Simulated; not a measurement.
# BaCd2P2 under changes of volume

One of the cells (25.968 Å³/atom); the others are scaled copies at fixed shape and fractional positions:

```
CELL_PARAMETERS angstrom
4.43720 0.00000 0.00000
-2.21860 3.84273 0.00000
0.00000 0.00000 7.61485
ATOMIC_POSITIONS crystal
Ba 0.00000 0.00000 0.00000
Cd 0.33333 0.66667 0.63031
Cd 0.66667 0.33333 0.36969
P 0.33333 0.66667 0.26843
P 0.66667 0.33333 0.73157
```

The cell comes from a database or a generator and needn't be the stable form of this composition.

* Program: an electronic-structure code
* Functional: PBE
* Potentials or basis: built-in PAW
* Cutoff: 420 eV (not typed: the program's choice for these potentials)
* k mesh: 7 × 7 × 4
* Occupations: fermi-dirac, width 0.05 eV
* Spin: no spin polarisation

| volume (Å³/atom) | energy over the lowest point (meV/atom) | pressure (GPa) | gap on the mesh (eV) | largest force (eV/Å) |
| --- | --- | --- | --- | --- |
| 24.410 | 20.21 | 4.1 | 0.85 | 0.338 |
| 24.929 | 9.25 | 2.7 | 0.81 | 0.272 |
| 25.449 | 2.66 | 1.4 | 0.78 | 0.211 |
| 25.968 | 0.00 | 0.3 | 0.74 | 0.156 |
| 26.487 | 0.84 | -0.8 | 0.69 | 0.105 |
| 27.007 | 4.83 | -1.7 | 0.62 | 0.058 |
| 27.526 | ? | ? | ? | ? |

Q: What does the run at 27.526 Å³/atom give?

A: Energy over the lowest point 11.63 meV/atom; pressure -2.5 GPa; gap on the mesh 0.56 eV; largest force 0.016 eV/Å.

Worked out: A Birch-Murnaghan fit of order 3 (a polynomial in V^(-2/3)) to the other rows has its minimum at 26.10 Å³/atom with B0 = V·E''(V) = 53 GPa and B' = 4.6 at fixed shape and positions, which overstates the stiffness. It gives 11.62 meV/atom at 27.526 Å³/atom, against the run's 11.63, and -dE/dV = -2.5 GPa, against -2.5. 

Energies are extrapolated to zero smearing.

Caveats: odd divisions of the mesh miss points on the zone boundary, where band edges often lie, so the gap on the mesh can be too wide; spin-orbit coupling is left out, which moves the levels of the heavy elements.

A mesh can miss the band edges.

Run times: 7 timed runs behind this (PBE single point; inputs of 5 atoms) took 4.6 to 9.2 s of wall time each (median 5.7 s), on 2 threads of Intel Xeon at 2.7 GHz. Launch command: `dft run input.yaml --threads 2 --pin off --max-ram 5120MiB --backend cpu --events-out ev --progress --plain --runs-dir out`. The hosts were shared, so the times are rough. The program was a development build.
